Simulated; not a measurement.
# CdTe: a line through a two-coordinate scan

Aim: follow the energy of CdTe (P3_121, No. 152; 6 atoms in the cell) along one coordinate, strain +e along x and -e along y, with the other held at engineering shear strain xy = −2.7 %.

Program: an electronic-structure code. Level of theory: DFT PBEsol, scalar-relativistic, plane waves, PAW. These are calculated values, not measurements.

1 further run of the same task is left out (it didn't finish).

## 1. The starting structure

It takes space group P3_121 (No. 152, trigonal). The conventional cell has a = 4.523 Å, b = 4.523 Å, c = 10.267 Å, α = 90.00°, β = 90.00°, γ = 120.00°. Around Cd (site symmetry 2) lie 4 Te at 2.83 to 2.84 Å. Around Te (site symmetry 2) lie 4 Cd at 2.83 to 2.84 Å.

As a file:

```
Cd Te
1.0
     4.52260    0.00000    0.00000
    -2.26130    3.91669    0.00000
     0.00000    0.00000   10.26720
Cd Te
3 3
Cartesian
  -1.1174 1.9354 6.8448
  1.1439 1.9813 0.0000
  2.2348 0.0000 3.4224
  -1.1241 1.9470 1.7112
  1.1372 1.9696 5.1336
  2.2483 0.0000 8.5560
```

It goes back to an entry of the Materials Project, which need not be the stable form.

It is the result of an earlier relaxation at this level (volume 30.31 Å³/atom; gap on the mesh: 0.10 eV).

## 2. Plan of the line

The energy is mapped over two homogeneous strains (x along [1 0 0], y along [1 2 0], z along [0 0 1] of the conventional cell).

First coordinate, engineering shear strain xy: 7 values from −8.0 %. Second coordinate, strain +e along x and -e along y: 7 values from −11.0 %.

Nothing else is relaxed (fractional coordinates fixed). Energies count from the relaxed crystal. Points are written as (first, second).

## 3. Point (−2.7 %, −11.0 %)

The input, input.yaml:

```yaml
crystal:
  lattice:
    - [4.0251136208, -0.0603767043, 0.0]
    - [-2.0648445702, 4.3777099478, 0.0]
    - [0.0, 0.0, 10.2671964247]
  atoms:
    - { symbol: Cd, position: [0.0, 0.494140096, 0.6666666667] }
    - { symbol: Cd, position: [0.505859904, 0.505859904, 0.0] }
    - { symbol: Cd, position: [0.494140096, 0.0, 0.3333333333] }
    - { symbol: Te, position: [0.0, 0.4971164622, 0.1666666667] }
    - { symbol: Te, position: [0.5028835378, 0.5028835378, 0.5] }
    - { symbol: Te, position: [0.4971164622, 0.0, 0.8333333333] }
basis:
  ecutwfc: 420
kpoints:
  mp_grid: { grid: [9, 9, 4] }
hamiltonian:
  xc: pbesol
  pseudopotentials: { kind: paw, paw: { folder: soft_1 } }
scf:
  occupations: { method: gaussian, width: 0.03 }
output:
  forces: true
  stress: true
  eigenvalues: true
```

On the command line:

```
$ dft run input.yaml --threads 4 --pin off --max-ram 8192MiB --backend cpu --events-out ev --progress --plain --runs-dir out
```

Output, cut to the lines that bear on the results:

```text
Warning: <dir> the record states the generating functional pbe (its physics header spells it `PBE`), which answers neither for hamiltonian.xc's functional nor for the pbesol family's — results may be inconsistent (PPs are generated against a specific XC)
[...]
Warning: RAYON_NUM_THREADS=4 ignored (pool sized by the plan → 4); use --threads N
[...]
Pseudopotentials: kind: paw
Pseudopotential: Cd, paw, valence charge 20, recommended cutoff 420 eV (normal), <dir>
Pseudopotential: Te, paw, valence charge 16, recommended cutoff 420 eV (normal), <dir>
Functional definition: PBEsol
[...]
Crystal: 6 atoms, lattice volume = 179.636 Å³
Basis set: ecut = 420 eV, 3485 PW (Γ), exchange–correlation on 54×72×144 points (8 copies of the dense FFT grid, shifted against one another)
Bands: 65, of which v1, the nominal top of the filled ones, is band 54 counted from 1 (53 counted from 0)
Symmetry: 1 space group operations
Space group: P1 (ITA 1), of the structure as read, at distance tolerance 5.6e-5 Å
k-points: 163 of 324 (time reversal used)
[...]
SCF iter   1: F=—  HF=-45258.314244 eV  |F-HF|=—  |Δ(HF+E_count)|=         —  Δρ=2.11e-2  dr2=6.92e-1  ethr=3.10e-3  ⟨swp⟩=7.9  Hψ=42439  notcnv=0  defer=37
[...]
SCF iter   9: F=-45258.152906 eV  HF=-45258.152907 eV  |F-HF|=2.41e-8  |Δ(HF+E_count)|=   5.30e-8  Δρ=3.62e-6  dr2=3.96e-8  ethr=9.26e-11  ⟨swp⟩=13.6  Hψ=49655  notcnv=0
[...]
SCF converged after 9 iterations
Free energy (F): -45258.152906 eV
[...]
E sigma→0 (E₀):  -45258.152824 eV
Entropy (-TS):   -0.000166 eV (-0.028 meV/atom)
Fermi energy:    9.704860 eV
[...]
--- Forces (eV/Å), atoms counted from 1 ---
  atom   1  Cd    -0.03240126    -0.01743627     1.47150802
  atom   2  Cd    -0.02016058     0.02508525    -1.55098241
  atom   3  Cd    -0.00933123    -0.00162848     0.08095440
  atom   4  Te     0.02449925    -0.00259536     1.33044335
  atom   5  Te     0.04116442     0.00446972    -1.41550591
  atom   6  Te    -0.00377119    -0.00789484     0.08357880
[...]
--- Stress (GPa, compression-positive) ---
        9.114065       0.256082      -0.030173
        0.256082      -5.376271      -0.114190
       -0.030173      -0.114190       2.310146
  P = ⅓ Tr σ = 2.0160 GPa (20.160 kbar)
--- Band table (eV; the first three rows and the last of 163) ---
[...]
```

Run time: 43 s. Hardware: 4 threads of Arm Neoverse V1, shared host; peak memory 1.4 GiB.

That is 142 meV/atom from the zero.

## 4. Grid point (−2.7 %, −7.3 %)

input.yaml, as its differences from that of step 3:

```diff
@@ -2,4 +2,4 @@
   lattice:
-    - [4.0251136208, -0.0603767043, 0.0]
-    - [-2.0648445702, 4.3777099478, 0.0]
+    - [4.1910930252, -0.0603767043, 0.0]
+    - [-2.1478342723, 4.2339675671, 0.0]
     - [0.0, 0.0, 10.2671964247]
```

On the command line:

```
$ dft run input.yaml --threads 4 --pin off --max-ram 8192MiB --backend cpu --events-out ev --progress --plain --runs-dir out
```

Output, cut to the lines that bear on the results:

```text
[...]
SCF converged after 9 iterations
Free energy (F): -45258.646340 eV
[...]
E sigma→0 (E₀):  -45258.646277 eV
Entropy (-TS):   -0.000127 eV (-0.021 meV/atom)
Fermi energy:    9.225589 eV
[...]
--- Forces (eV/Å), atoms counted from 1 ---
  atom   1  Cd    -0.02032593    -0.00434290     0.84278913
  atom   2  Cd    -0.01261753     0.01153879    -0.94313904
  atom   3  Cd    -0.00783873    -0.00070451     0.10225931
  atom   4  Te     0.01609305     0.00492567     0.75829277
  atom   5  Te     0.02851908    -0.00368633    -0.85904609
  atom   6  Te    -0.00383047    -0.00773071     0.09883904
[...]
--- Stress (GPa, compression-positive) ---
        5.226583       0.400379      -0.024658
        0.400379      -3.631146      -0.079901
       -0.024658      -0.079901       0.988010
  P = ⅓ Tr σ = 0.8611 GPa (8.611 kbar)
--- Band table (eV; the first three rows and the last of 163) ---
[...]
```

It took 45 s on 4 threads of Arm Neoverse V1, shared host; peak memory 1.4 GiB.

That is 60 meV/atom from the zero.

## 5. The run at (−2.7 %, −3.7 %)

input.yaml, as its differences from that of step 4:

```diff
@@ -2,4 +2,4 @@
   lattice:
-    - [4.1910930252, -0.0603767043, 0.0]
-    - [-2.1478342723, 4.2339675671, 0.0]
+    - [4.3566201696, -0.0603767043, 0.0]
+    - [-2.2305978445, 4.0906168551, 0.0]
     - [0.0, 0.0, 10.2671964247]
@@ -25 +25,5 @@
   eigenvalues: true
+  write_density: true
+  write_potential: true
+  elf: true
+  volumetric_format: npy
```

On the command line:

```
$ dft run input.yaml --threads 4 --pin off --max-ram 8192MiB --backend cpu --events-out ev --progress --plain --runs-dir out
```

Output, cut to the lines that bear on the results:

```text
[...]
SCF converged after 10 iterations
Free energy (F): -45258.914854 eV
[...]
E sigma→0 (E₀):  -45258.914829 eV
Entropy (-TS):   -0.000050 eV (-0.008 meV/atom)
Fermi energy:    9.145098 eV
[...]
--- Forces (eV/Å), atoms counted from 1 ---
  atom   1  Cd    -0.00947899     0.00242335     0.33652147
  atom   2  Cd    -0.00591488     0.00380921    -0.46224060
  atom   3  Cd    -0.00461920     0.00057247     0.12580478
  atom   4  Te     0.00713481     0.00510374     0.30246510
  atom   5  Te     0.01593071    -0.00496327    -0.42113505
  atom   6  Te    -0.00305193    -0.00694575     0.11858279
[...]
--- Stress (GPa, compression-positive) ---
        2.232798       0.545257      -0.020642
        0.545257      -1.829137      -0.043390
       -0.020642      -0.043390       0.245096
  P = ⅓ Tr σ = 0.2163 GPa (2.163 kbar)
--- Band table (eV; the first three rows and the last of 163) ---
[...]
```

It took 71 s on 4 threads of Arm Neoverse V1, shared host; peak memory 1.4 GiB.

Density in a lattice plane of the grid's cell (edges 4.36 and 10.27 Å, at 0.494 of the third edge), which holds Cd and Te.

Ten even steps from ' ' (0.03 e/Å³) to '@' (25.95 e/Å³):
```
        ..--..      
                    
                    
                    
                    
**::              ::
%%==              --
..                  
        ..::..      
        --##--      
        ..::..      
                    
                    
                    
                    
==..              ..
**::              ::
                    
        ..--..      
        ==@@==      
```
Columns run along the first of these edges and rows up along the second, over one cell in 10 and 20 even steps from the bottom left corner. Atoms in the plane (fractional): Cd at (0.00, 0.67), Cd at (0.51, 0.00), Te at (0.00, 0.17), Te at (0.50, 0.50).

ELF in the same plane.

Ten even steps from '0' (0.03) to '9' (0.96):
```
0012353210
0001121100
0001111100
1110000011
2211000112
7421100124
9622444226
3225556512
1155212541
1264000462
0155212551
0025555520
1001343100
5530000135
4553000455
0145202541
0046212640
2463121364
5642353246
3212696212
```
Columns run along the first of these edges and rows up along the second, over one cell in 10 and 20 even steps from the bottom left corner. Atoms in the plane (fractional): Cd at (0.00, 0.67), Cd at (0.51, 0.00), Te at (0.00, 0.17), Te at (0.50, 0.50).

Both are smooth fields of the valence electrons: close to the nuclei they are not physical.

Maxima of ELF outside the ion cores: 0.73 beside Te, off the lines to its neighbours, 1.3 Å from Te.

That is 15 meV/atom from the zero.

## 6. The run at (−2.7 %, 0.0 %)

input.yaml, as its differences from that of step 5:

```diff
@@ -2,4 +2,4 @@
   lattice:
-    - [4.3566201696, -0.0603767043, 0.0]
-    - [-2.2305978445, 4.0906168551, 0.0]
+    - [4.522599574, -0.0603767043, 0.0]
+    - [-2.3135875467, 3.9468744744, 0.0]
     - [0.0, 0.0, 10.2671964247]
@@ -25,5 +25 @@
   eigenvalues: true
-  write_density: true
-  write_potential: true
-  elf: true
-  volumetric_format: npy
```

On the command line:

```
$ dft run input.yaml --threads 4 --pin off --max-ram 8192MiB --backend cpu --events-out ev --progress --plain --runs-dir out
```

Output, cut to the lines that bear on the results:

```text
Warning: <dir> the record states the generating functional pbe (its physics header spells it `PBE`), which answers neither for hamiltonian.xc's functional nor for the pbesol family's — results may be inconsistent (PPs are generated against a specific XC)
[...]
Warning: RAYON_NUM_THREADS=4 ignored (pool sized by the plan → 4); use --threads N
[...]
[... 4 set-up lines as earlier in the session ...]
[...]
Crystal: 6 atoms, lattice volume = 181.837 Å³
Basis set: ecut = 420 eV, 3559 PW (Γ), exchange–correlation on 64×64×144 points (8 copies of the dense FFT grid, shifted against one another)
Bands: 65, of which v1, the nominal top of the filled ones, is band 54 counted from 1 (53 counted from 0)
[... 1 set-up line as earlier in the session ...]
Space group: P1 (ITA 1), of the structure as read, at distance tolerance 5.7e-5 Å
k-points: 163 of 324 (time reversal used)
[...]
SCF iter   1: F=—  HF=-45259.125774 eV  |F-HF|=—  |Δ(HF+E_count)|=         —  Δρ=2.09e-2  dr2=5.64e-1  ethr=3.10e-3  ⟨swp⟩=7.8  Hψ=41912  notcnv=0  defer=42
[...]
SCF iter   8: F=-45258.996055 eV  HF=-45258.996055 eV  |F-HF|=7.27e-8  |Δ(HF+E_count)|=   7.44e-8  Δρ=7.72e-6  dr2=8.69e-8  ethr=9.26e-11  ⟨swp⟩=12.3  Hψ=48133  notcnv=0
[...]
SCF converged after 8 iterations
Free energy (F): -45258.996055 eV
[...]
E sigma→0 (E₀):  -45258.996050 eV
Entropy (-TS):   -0.000011 eV (-0.002 meV/atom)
Fermi energy:    9.136539 eV
[...]
--- Forces (eV/Å), atoms counted from 1 ---
  atom   1  Cd    -0.00063742     0.00386733    -0.08131065
  atom   2  Cd    -0.00031094     0.00110369    -0.07209942
  atom   3  Cd     0.00100869     0.00217799     0.15340517
  atom   4  Te    -0.00252508    -0.00102903    -0.07367511
  atom   5  Te     0.00344089    -0.00027421    -0.06641230
  atom   6  Te    -0.00097612    -0.00584597     0.14009142
[...]
--- Stress (GPa, compression-positive) ---
       -0.002418       0.680672      -0.017130
        0.680672       0.046445      -0.000609
       -0.017130      -0.000609       0.021904
  P = ⅓ Tr σ = 0.0220 GPa (0.220 kbar)
--- Band table (eV; the first three rows and the last of 163) ---
[...]
```

It took 41 s on 4 threads of Arm Neoverse V1, shared host; peak memory 1.4 GiB.

Energy on the map's scale: 1.7 meV/atom.

(Continued in part 2 of 2.)
